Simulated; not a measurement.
# EuCr: a closer look at a trial structure

Aim: for this structure of EuCr, see whether it has a gap, which orbitals make up the states near it and how charge is shared.

Program: an electronic-structure code. Level of theory: DFT PBE, scalar-relativistic, plane waves, PAW. These are calculated values, not measurements.

1 further run of the same task is left out (it didn't finish).

### 1 The structure to begin with

The structure is cubic, space group Pm-3m (No. 221). Conventional cell: a = 3.683 Å, b = 3.683 Å, c = 3.683 Å, α = 90.00°, β = 90.00°, γ = 90.00°. Eu (site symmetry m-3m) is surrounded by 8 Cr at 3.19 Å. Around Cr (site symmetry m-3m) lie 8 Eu at 3.19 Å.

Structure file:

```
CELL_PARAMETERS angstrom
3.68292 0.00000 0.00000
0.00000 3.68292 0.00000
0.00000 0.00000 3.68292
ATOMIC_POSITIONS crystal
Eu 0.50000 0.50000 0.50000
Cr 0.00000 0.00000 0.00000
```

The cell was relaxed beforehand at this level, from a database cell with other species swapped in; it is a trial structure. At a tolerance of 0.05 Å it has space group Pm-3m (No. 221); it has 24.98 Å³/atom, an uncorrected energy of +0.62 eV/atom over the elements.

### 2 Electronic structure at the relaxed geometry

input.yaml reads:

```yaml
crystal:
  lattice:
    - [3.6829213637, 0.0, 0.0]
    - [0.0, 3.6829213637, 0.0]
    - [0.0, 0.0, 3.6829213637]
  atoms:
    - { symbol: Eu, position: [0.5, 0.5, 0.5], spin: 7.33 }
    - { symbol: Cr, position: [0.0, 0.0, 0.0], spin: -4.02 }
basis:
  ecutwfc: 420
kpoints:
  mp_grid: { grid: [16, 16, 16] }
  band_path:
    path:
      - [[0.0, 0.0, 0.0], [0.0, 0.5, 0.0], [0.5, 0.5, 0.0], [0.0, 0.0, 0.0], [0.5, 0.5, 0.5], [0.0, 0.5, 0.0]]
      - [[0.5, 0.5, 0.5], [0.5, 0.5, 0.0]]
    npoints: 14
hamiltonian:
  xc: pbe
scf:
  occupations: { method: gaussian, width: 0.1 }
  n_extra_bands: 6
output:
  forces: true
  stress: true
  eigenvalues: true
  populations: true
  dos: { projected: true, de: 0.02, nscf_kmesh: { grid: [20, 20, 20] } }
  bader: true
  write_density: true
  write_potential: true
  elf: true
  volumetric_format: npy
magnetization:
  spin_polarized: true
checkpoint:
  read: start.run
  write: ck
  compress: false
  write_wavefunctions: false
  write_every: 100000
```

Command:

```
> dft run input.yaml --threads 1 --pin off --max-ram 2048MiB --backend cpu --events-out ev --progress --plain --runs-dir out
```

The log of the run, cut to the lines that bear on the results:

```text
Warning: the band count 22 (scf.n_extra_bands) hosts the net moment |M| = 3.3100 μB (N_el = 31) but caps the reachable moment at 2·n_bands − N_el = 13.0000 μB, below the 26 bands that the automatic rule leaves for it — a moment growing past the seed, or the majority channel's smearing [...]
Warning: RAYON_NUM_THREADS=1 ignored (pool sized by the plan → 1); use --threads N
Eu: projections on atomic orbitals take those of the free atom [Kr 4d10] 4f7 5s2 5p6 5d0 6s2, of charge +0.00 (hamiltonian.pseudopotentials.projection_atoms); the dataset's partial waves leave at most 1.0e-3 of an orbital's norm unspanned inside its sphere
scf.n_extra_bands = 6 over 16 filled bands (N_el = 31.0): the run solves 22 bands
[...]
Pseudopotentials: kind: paw
Pseudopotential: Eu, paw, valence charge 17, recommended cutoff 420 eV (normal), Eu.paw
Pseudopotential: Cr, paw, valence charge 14, recommended cutoff 420 eV (normal), Cr.paw
Functional definition: PBE
[...]
Crystal: 2 atoms, lattice volume = 49.955 Å³
Basis set: ecut = 420 eV, 949 PW (Γ), exchange–correlation on 50×50×50 points (8 copies of the dense FFT grid, shifted against one another)
Bands: 22, of which v1, the nominal top of the filled ones, is band 16 counted from 1 (15 counted from 0)
Symmetry: 48 space group operations
Space group: Pm-3m (ITA 221), of the structure as read, at distance tolerance 3.7e-5 Å
Magnetic group: BNS 221.92 (UNI 1594), of the structure as read, at distance tolerance 3.7e-5 Å
k-points: 165 of 4096
[...]
spin=Collinear: Kerker preconditioning applied to the charge; magnetization (m = ρ↑ − ρ↓) channel mixes plain (no charge-response kernel on spin).
SCF iter   2: F=-12142.992110 eV  HF=-12142.992110 eV  |F-HF|=2.06e-8  |Δ(HF+E_count)|=   1.26e-7  Δρ=6.29e-6 (↑6.29e-6 ↓3.20e-7)  dr2=1.81e-8  dr2_m=4.59e-9  M=3.025 μB ∫|m|=10.595 μB  ethr=1.47e-11  ⟨swp⟩=10.0  Hψ=44526  notcnv=0
[...]
NSCF: frozen V_eff on 86 k-points
NSCF: frozen V_eff on 286 k-points
SCF converged after 2 iterations
Magnetization: 3.0255 μB (17.0127 up, 13.9873 down)
Absolute magnetization: 10.5945 μB (∫|ρ↑−ρ↓|, with the PAW one-centre terms)
Spin contamination: 3.8294 ħ² per cell (⟨S²⟩ above its minimum at these occupations)
Per-site moments (μB) at R_I (Å): [(6.661204934048828, 1.3156701777056587), (-3.6588381468321134, 1.3156701777056587)]
Free energy (F): -12142.992110 eV
[...]
E sigma→0 (E₀):  -12142.985711 eV
Entropy (-TS):   -0.012798 eV (-6.399 meV/atom)
Fermi energy:    11.945886 eV
[...]
--- Forces (eV/Å), atoms counted from 1 ---
  atom   1  Eu     0.00000000     0.00000000     0.00000000
  atom   2  Cr     0.00000000    -0.00000000     0.00000000
[...]
--- Stress (GPa, compression-positive) ---
        0.046017      -0.000000       0.000000
        0.000000       0.046017       0.000000
        0.000000       0.000000       0.046017
  P = ⅓ Tr σ = 0.0460 GPa (0.460 kbar)
--- Band table (eV; the first three rows and the last of 330) ---
[... band rows left out ...]
[...]
--- Löwdin populations: 2 sites ---
  site symbol       q [e]    m [muB]
     0     Eu     17.4043     7.0062
     1     Cr     13.5355    -3.9780
  spilling = 0.001940 (of n_electrons = 31.000000)
--- Bader charges: 2 sites ---
  site symbol  charge [e]  shift [e]    m [muB]
     0     Eu      0.7566     0.0000     6.7826
     1     Cr     -0.7566     0.0000    -3.7571
  estimated error of the sums over rays = 1.8e-4 e
```

Wall time 45 s (1 thread of Arm Neoverse V2, shared host); peak memory 0.58 GiB.

start.run is the saved state of the run that this one goes on from.

Per atom:

```tsv
atom	moment in the atom's sphere (μB)	Löwdin electrons	Bader charge (e)	Bader volume (Å³)
Eu1	6.66	17.40	+0.76	23.2
Cr2	-3.66	13.54	-0.76	26.7
```

bands.tsv at the labelled points (eV, zero at the Fermi level; the bands nearest the Fermi level):

```tsv
point	band 14 up	band 15 up	band 16 up	band 17 up	band 18 up	band 15 dn	band 19 up	band 20 up
Γ	-0.41	-0.38	-0.38	-0.38	-0.38	2.67	2.05	2.05
X	-0.44	-0.44	-0.29	-0.29	0.86	0.12	1.21	2.21
M	-0.40	-0.40	-0.30	-0.27	0.88	1.53	0.88	1.85
Γ	-0.41	-0.38	-0.38	-0.38	-0.38	2.67	2.05	2.05
R	-0.43	-0.43	-0.28	-0.28	-0.28	-0.25	1.35	1.35
X	-0.44	-0.44	-0.29	-0.29	0.86	0.12	1.21	2.21
R	-0.43	-0.43	-0.28	-0.28	-0.28	-0.25	1.35	1.35
M	-0.40	-0.40	-0.30	-0.27	0.88	1.53	0.88	1.85
```

Counts of states by energy window (eV from the Fermi level), total and by projection:

```
from  to  total  Eu 5d  Eu 4f  Cr 3d
  -5  -4   0.12   0.00   0.00   0.00
  -4  -3   0.33   0.04   0.00   0.01
  -3  -2   1.08   0.38   0.00   0.25
  -2  -1   4.32   0.76   0.06   3.17
  -1   0   9.16   0.79   6.67   1.43
   0   1   1.97   0.86   0.23   0.66
   1   2   3.02   0.91   0.08   1.62
```

The solved bands begin to run out at 2.3 eV, so nothing above is shown.

A further 16 or so states lie below the table's range.

Density in a lattice plane of the grid's cell (edges 3.68 and 3.68 Å, at 0.000 of the third edge), which holds Cr.

Ten even steps from '0' (0.08 e/Å³) to '9' (22.92 e/Å³):
```
875210000000000000001257
443100000000000000000134
211000000000000000000011
000000000000000000000000
000000000000000000000000
000000000000000000000000
000000000000000000000000
000000000000000000000000
000000000000000000000000
000000000000000000000000
000000000000000000000000
000000000000000000000000
000000000000000000000000
000000000000000000000000
000000000000000000000000
000000000000000000000000
211000000000000000000011
443100000000000000000134
875210000000000000001257
986310000000000000001368
```
Columns run along the first of these edges and rows up along the second, over one cell in 24 and 20 even steps from the bottom left corner. Atoms in the plane (fractional): Cr at (0.00, 0.00).

ELF in the same plane.

Ten even steps from '0' (0.12) to '9' (0.95):
```
998752001245554210025789
887641001345554310014678
665420012344444321002456
332100012334443321000123
000000122333333322100000
000011222222222222211000
112222222111111122222221
333333321100000112333333
555443321000000012334455
555544321000000012344555
555443321000000012334455
333333321100000112333333
112222222111111122222221
000011222222222222211000
000000122333333322100000
332100012334443321000123
665420012344444321002456
887641001345554310014678
998752001245554210025789
999752001245554210025799
```
Columns run along the first of these edges and rows up along the second, over one cell in 24 and 20 even steps from the bottom left corner. Atoms in the plane (fractional): Cr at (0.00, 0.00).

Both are smooth fields of the valence electrons: close to the nuclei they are not physical.

Spin density (up less down) in a lattice plane of the grid's cell (edges 3.68 and 3.68 Å, at 0.000 of the third edge), which holds Cr.

Values in e/Å³, 12 rows by 12 columns:
```
-3.19 -2.04 -0.65 -0.17 -0.05 -0.01 -0.01 -0.01 -0.05 -0.17 -0.65 -2.04
-0.83 -0.65 -0.30 -0.11 -0.04 -0.01  0.00 -0.01 -0.04 -0.11 -0.30 -0.65
-0.19 -0.17 -0.11 -0.05 -0.02  0.00  0.01  0.00 -0.02 -0.05 -0.11 -0.17
-0.05 -0.05 -0.04 -0.02  0.00  0.01  0.02  0.01  0.00 -0.02 -0.04 -0.05
-0.02 -0.01 -0.01  0.00  0.01  0.02  0.02  0.02  0.01  0.00 -0.01 -0.01
-0.01 -0.01  0.00  0.01  0.02  0.02  0.03  0.02  0.02  0.01  0.00 -0.01
-0.02 -0.01 -0.01  0.00  0.01  0.02  0.02  0.02  0.01  0.00 -0.01 -0.01
-0.05 -0.05 -0.04 -0.02  0.00  0.01  0.02  0.01  0.00 -0.02 -0.04 -0.05
-0.19 -0.17 -0.11 -0.05 -0.02  0.00  0.01  0.00 -0.02 -0.05 -0.11 -0.17
-0.83 -0.65 -0.30 -0.11 -0.04 -0.01  0.00 -0.01 -0.04 -0.11 -0.30 -0.65
-3.19 -2.04 -0.65 -0.17 -0.05 -0.01 -0.01 -0.01 -0.05 -0.17 -0.65 -2.04
-5.48 -3.19 -0.83 -0.19 -0.05 -0.02 -0.01 -0.02 -0.05 -0.19 -0.83 -3.19
```
Columns run along the first of these edges and rows up along the second, over one cell in 12 and 12 even steps from the bottom left corner. Atoms in the plane (fractional): Cr at (0.00, 0.00).

Maxima of ELF outside the ion cores: 0.61 between the atoms, 1.7 Å from Cr.

### 3 Summary of results

| quantity | value |
| --- | --- |
| gap | none (metal) |
| states at the Fermi level | 2.11 per eV per cell |
| Bader charges | Eu +0.76, Cr -0.76 e |

In words: There is no gap at this level. Of the projected weight within 0.25 eV of the Fermi level, the largest part is Eu 4f (38 %) and Eu 5d (30 %). Charge transfer between the atoms is moderate (Bader charges up to 0.8 e). Spin-orbit coupling is left out, which matters for the bands of Eu. The open f shell has no Hubbard U here, which places its levels poorly. Other magnetic orders were not searched.
